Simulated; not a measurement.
# Ge2H3 (doublet): correlated methods under varied settings at distance Ge1–H3 = 4.203 Å

Aim: run Ge2H3 (doublet) at one geometry under a spread of methods and options, and see what each costs and gives.

Method: the settings change from run to run; program: unnamed code, Gaussian basis.

25 further runs of the same task are left out: 1 for a known fault of the program, 1 for a mislabelled method, 15 that didn't finish, 8 set aside as unsound or not needed.

**1. What is computed**

The geometry derives from a PBE0/def2-TZVP stationary point (not a proven minimum). One bond is set to the value named and the two fragments are kept rigid. No spin-orbit coupling is included. The filled d shell of Ge may be among the frozen orbitals whatever the setting's name suggests; the logs give the count.

5 atoms, charge 0, spin multiplicity 2.

Atoms are counted from 1 here; the program's logs count them from 0.

Bond lengths: Ge1–Ge2 2.405 Å, Ge1–H4 1.548 Å, Ge2–H5 1.595 Å. Angles: Ge2–Ge1–H4 123.8°, Ge1–Ge2–H5 87.5°.

**2. BCCD(T) on UHF/cc-pVDZ**

in.yaml

```yaml
crystal:
  periodic: [false, false, false]
  atoms:
    - {symbol: Ge, position_ang: [0.000000, -0.000873, 1.169925]}
    - {symbol: Ge, position_ang: [0.000000, -0.048396, -1.234676]}
    - {symbol: H, position_ang: [0.000000, 3.273589, 3.804902]}
    - {symbol: H, position_ang: [0.000000, -1.269299, 2.057301]}
    - {symbol: H, position_ang: [0.000000, 1.546466, -1.195775]}
basis:
  gaussian: {orbitals: cc-pVDZ}
magnetization: {spin_polarized: true, initial_magnetization: 1}
correlation: {method: bccd_t, electrons: outside_noble_gas}
scf: {lower_state_search: off}
output: {forces: true}
```

Command:

```console
$ dft run in.yaml --threads 1 --pin off --events-out ev --progress --plain --max-ram 2393MiB
```

Log, shortened:

```text
Functional definition: HF
  name "HF"
  cite "Fock, Z. Phys. 61, 126 (1930) doi:10.1007/BF01340294"
  parent pbe
[...]
787 factors; integrals over basis functions are off by at most 1.2e-3 eV
[...]
mean field -112989.03458590 eV, -4152.2704343136 hartree, gradient 2.4e-6 eV, S^2 1.767854; 0 other end points of the search recorded, 0 dependent functions left out
28 core orbitals not correlated: weight in the atoms' cores, before any rotation towards them, 1.000 or more for the frozen orbitals, at most 0.000 for the correlated occupied ones
reference -112989.03458590 eV, -4152.2704343136 hartree; 6, 5 occupied and 35, 36 virtual orbitals, 787 factors
second order -3.89328853 eV of doubles, -0.00000000 eV of singles
cycle   1  -4.59181514 eV  change   -7.0e-1 eV  update   8.2e-2
[...]
cycle  30  -4.89866102 eV  change    2.2e-8 eV  update   2.5e-7
perturbative correction -0.19665190 eV, -0.0072268240 hartree
[...]
Total energy: -112994.12989882 eV, -4152.4576836096 hartree
Atom 0 at     0.000000    -0.000873     1.169925 Å, force     0.000000     0.535323     0.396618 eV/Å
Atom 1 at     0.000000    -0.048396    -1.234676 Å, force    -0.000000    -0.019769    -0.318791 eV/Å
Atom 2 at     0.000000     3.273589     3.804902 Å, force    -0.000000    -0.012058    -0.008907 eV/Å
Atom 3 at     0.000000    -1.269299     2.057301 Å, force    -0.000000    -0.525982     0.136201 eV/Å
Atom 4 at     0.000000     1.546466    -1.195775 Å, force    -0.000000     0.022485    -0.205121 eV/Å
Dipole moment:    -0.000000    -0.039779     0.023409 e Å
Checks for a lower state left out: starts, cluster_reference, orbital_swaps, neighbouring_geometries, increment
```

It took 10 s on 1 thread of AMD EPYC 9R14, shared host.

From the report: ⟨S²⟩ of the determinant 1.768 (pure doublet: 0.75); correlation -5.0953 eV; largest double amplitude 0.11. The determinant is far from a pure spin state, so its energy mixes those of several spin states (harmless only where they are near-degenerate, as at dissociation).

**3. MP2 on ROHF/cc-pVDZ**

in.yaml: that of step 2 with these lines changed.

```diff
@@ -10,5 +10,4 @@
   gaussian: {orbitals: cc-pVDZ}
-magnetization: {spin_polarized: true, initial_magnetization: 1}
-correlation: {method: bccd_t, electrons: outside_noble_gas}
-scf: {lower_state_search: off}
+magnetization: {spin_polarized: false, initial_magnetization: 1}
+correlation: {method: mp2, electrons: outside_noble_gas}
 output: {forces: true}
```

The command is unchanged.

Log, shortened:

```text
Functional definition: HF
  name "HF"
  cite "Fock, Z. Phys. 61, 126 (1930) doi:10.1007/BF01340294"
  parent pbe
[...]
787 factors; integrals over basis functions are off by at most 1.2e-3 eV
[...]
mean field -112987.77994283 eV, -4152.2243270309 hartree, gradient 2.8e-6 eV, S^2 0.750000; 12 other end points of the search recorded, 0 dependent functions left out
[...]
unrestricted determinant -112989.03458590 eV, -4152.2704343136 hartree, S^2 1.7679
28 core orbitals not correlated: weight in the atoms' cores, before any rotation towards them, 1.000 or more for the frozen orbitals, at most 0.000 for the correlated occupied ones
reference -112987.77994283 eV, -4152.2243270309 hartree; 6, 5 occupied and 35, 36 virtual orbitals, 787 factors
second order -4.40217967 eV of doubles, -0.00022538 eV of singles
[...]
WARN: the results are in doubt because the forces break the atoms' symmetry
Total energy: -112992.18234788 eV, -4152.3861124325 hartree
Atom 0 at     0.000000    -0.000873     1.169925 Å, force    -0.678574    -2.530487    -4.657449 eV/Å
Atom 1 at     0.000000    -0.048396    -1.234676 Å, force    -0.206329     1.892551     4.277910 eV/Å
Atom 2 at     0.000000     3.273589     3.804902 Å, force     0.000579    -0.010796    -0.007850 eV/Å
Atom 3 at     0.000000    -1.269299     2.057301 Å, force     0.490114     0.771928     1.411075 eV/Å
Atom 4 at     0.000000     1.546466    -1.195775 Å, force     0.394209    -0.123196    -1.023687 eV/Å
Dipole moment:     0.164690     0.148618     0.249942 e Å
In doubt: the forces break the atoms' symmetry
```

Wall time 13 s (1 thread of AMD EPYC 9R14, shared host).

Mind the lines of doubt at the end of the log.

**4. CCSD on UHF/cc-pVDZ**

in.yaml: that of step 3 with these lines changed.

```diff
@@ -10,4 +10,5 @@
   gaussian: {orbitals: cc-pVDZ}
-magnetization: {spin_polarized: false, initial_magnetization: 1}
-correlation: {method: mp2, electrons: outside_noble_gas}
+magnetization: {spin_polarized: true, initial_magnetization: 1}
+correlation: {method: ccsd, electrons: outside_noble_gas}
+scf: {omitted_lower_state_checks: [cluster_reference]}
 output: {forces: true}
```

The command is unchanged.

Log, shortened:

```text
Functional definition: HF
  name "HF"
  cite "Fock, Z. Phys. 61, 126 (1930) doi:10.1007/BF01340294"
  parent pbe
[...]
787 factors; integrals over basis functions are off by at most 1.2e-3 eV
[...]
mean field -112989.03458590 eV, -4152.2704343136 hartree, gradient 2.4e-6 eV, S^2 1.767854; 18 other end points of the search recorded, 0 dependent functions left out
28 core orbitals not correlated: weight in the atoms' cores, before any rotation towards them, 1.000 or more for the frozen orbitals, at most 0.000 for the correlated occupied ones
reference -112989.03458590 eV, -4152.2704343136 hartree; 6, 5 occupied and 35, 36 virtual orbitals, 787 factors
second order -3.89328853 eV of doubles, -0.00000000 eV of singles
cycle   1  -4.56911438 eV  change   -6.8e-1 eV  update   8.2e-2
[...]
cycle  29  -4.90823034 eV  change   -4.5e-8 eV  update   1.9e-7
[...]
Total energy: -112993.94281625 eV, -4152.4508084518 hartree
Atom 0 at     0.000000    -0.000873     1.169925 Å, force     0.000000     0.483693     0.375956 eV/Å
Atom 1 at     0.000000    -0.048396    -1.234676 Å, force    -0.000000     0.020110    -0.285213 eV/Å
Atom 2 at     0.000000     3.273589     3.804902 Å, force    -0.000000    -0.011643    -0.008607 eV/Å
Atom 3 at     0.000000    -1.269299     2.057301 Å, force     0.000000    -0.483421     0.122742 eV/Å
Atom 4 at     0.000000     1.546466    -1.195775 Å, force     0.000000    -0.008740    -0.204878 eV/Å
Dipole moment:     0.000000    -0.035235     0.020117 e Å
Checks for a lower state left out: cluster_reference
```

Run time: 21 s. Hardware: 1 thread of AMD EPYC 9R14, shared host.

From the report: ⟨S²⟩ of the determinant 1.768 (pure doublet: 0.75); correlation -4.9082 eV; T1 0.034; largest double amplitude 0.11. The determinant is far from a pure spin state, so its energy mixes those of several spin states (harmless only where they are near-degenerate, as at dissociation).

**5. NEVPT2(7,4)/STO-3G**

in.yaml

```yaml
crystal:
  periodic: [false, false, false]
  atoms:
    - {symbol: Ge, position_ang: [0.000000, -0.000873, 1.169925]}
    - {symbol: Ge, position_ang: [0.000000, -0.048396, -1.234676]}
    - {symbol: H, position_ang: [0.000000, 3.273589, 3.804902]}
    - {symbol: H, position_ang: [0.000000, -1.269299, 2.057301]}
    - {symbol: H, position_ang: [0.000000, 1.546466, -1.195775]}
basis:
  gaussian: {orbitals: STO-3G}
magnetization: {spin_polarized: false, initial_magnetization: 1}
hamiltonian: {pseudopotentials: {relativity: none}}
correlation: {method: sc_nevpt2, electrons: all, active_space: {window: {electrons: 7, orbitals: 4}}}
```

Same command.

Log, shortened:

```text
Functional definition: HF
  name "HF"
  cite "Fock, Z. Phys. 61, 126 (1930) doi:10.1007/BF01340294"
  parent pbe
[...]
386 factors; integrals over basis functions are off by at most 2.1e-5 eV
[...]
mean field -111701.72212969 eV, -4104.9625741195 hartree, gradient 4.3e-6 eV, S^2 0.750000; 7 other end points of the search recorded, 0 dependent functions left out
reference -111701.72212969 eV, -4104.9625741195 hartree; 34, 33 occupied and 5, 6 virtual orbitals, 386 factors
state -111701.72212969 eV, -4104.9625741195 hartree
state -111701.72212969 eV, -4104.9625741195 hartree; corrected -111703.03594886 eV, -4105.0108560833 hartree
WARN: 3 active orbitals are nearly empty or full. The corrections depend on them more than the energy does, and are more stable in an active space without them
Total energy: -111703.03594886 eV, -4105.0108560833 hartree
```

Wall time 2 s (1 thread of AMD EPYC 9R14, shared host).

From the report: 4 determinants; active occupations 2.00, 2.00, 2.00, 1.00. The report marks this result as in doubt.

**6. All runs side by side**

 † marks a result that the program doubts.

```csv
level,correlated,functions,energy (eV),time
BCCD(T) on UHF/cc-pVDZ,outside noble gas,69,-112994.1299,10 s
MP2 on ROHF/cc-pVDZ †,outside noble gas,69,-112992.1823,13 s
CCSD on UHF/cc-pVDZ,outside noble gas,69,-112993.9428,21 s
"NEVPT2(7,4)/STO-3G †",all,39,-111703.0359,2 s
```

**7. Summary of results**

```
quantity                      value
    runs                          4
quickest  NEVPT2(7,4)/STO-3G †, 2 s
 slowest  CCSD on UHF/cc-pVDZ, 21 s
```

What this shows: Total energies in different bases, with other cores or another treatment of relativity can't be set against each other. CCSD on UHF/cc-pVDZ took 11 times as long as NEVPT2(7,4)/STO-3G †; the jobs differ in more than the method.
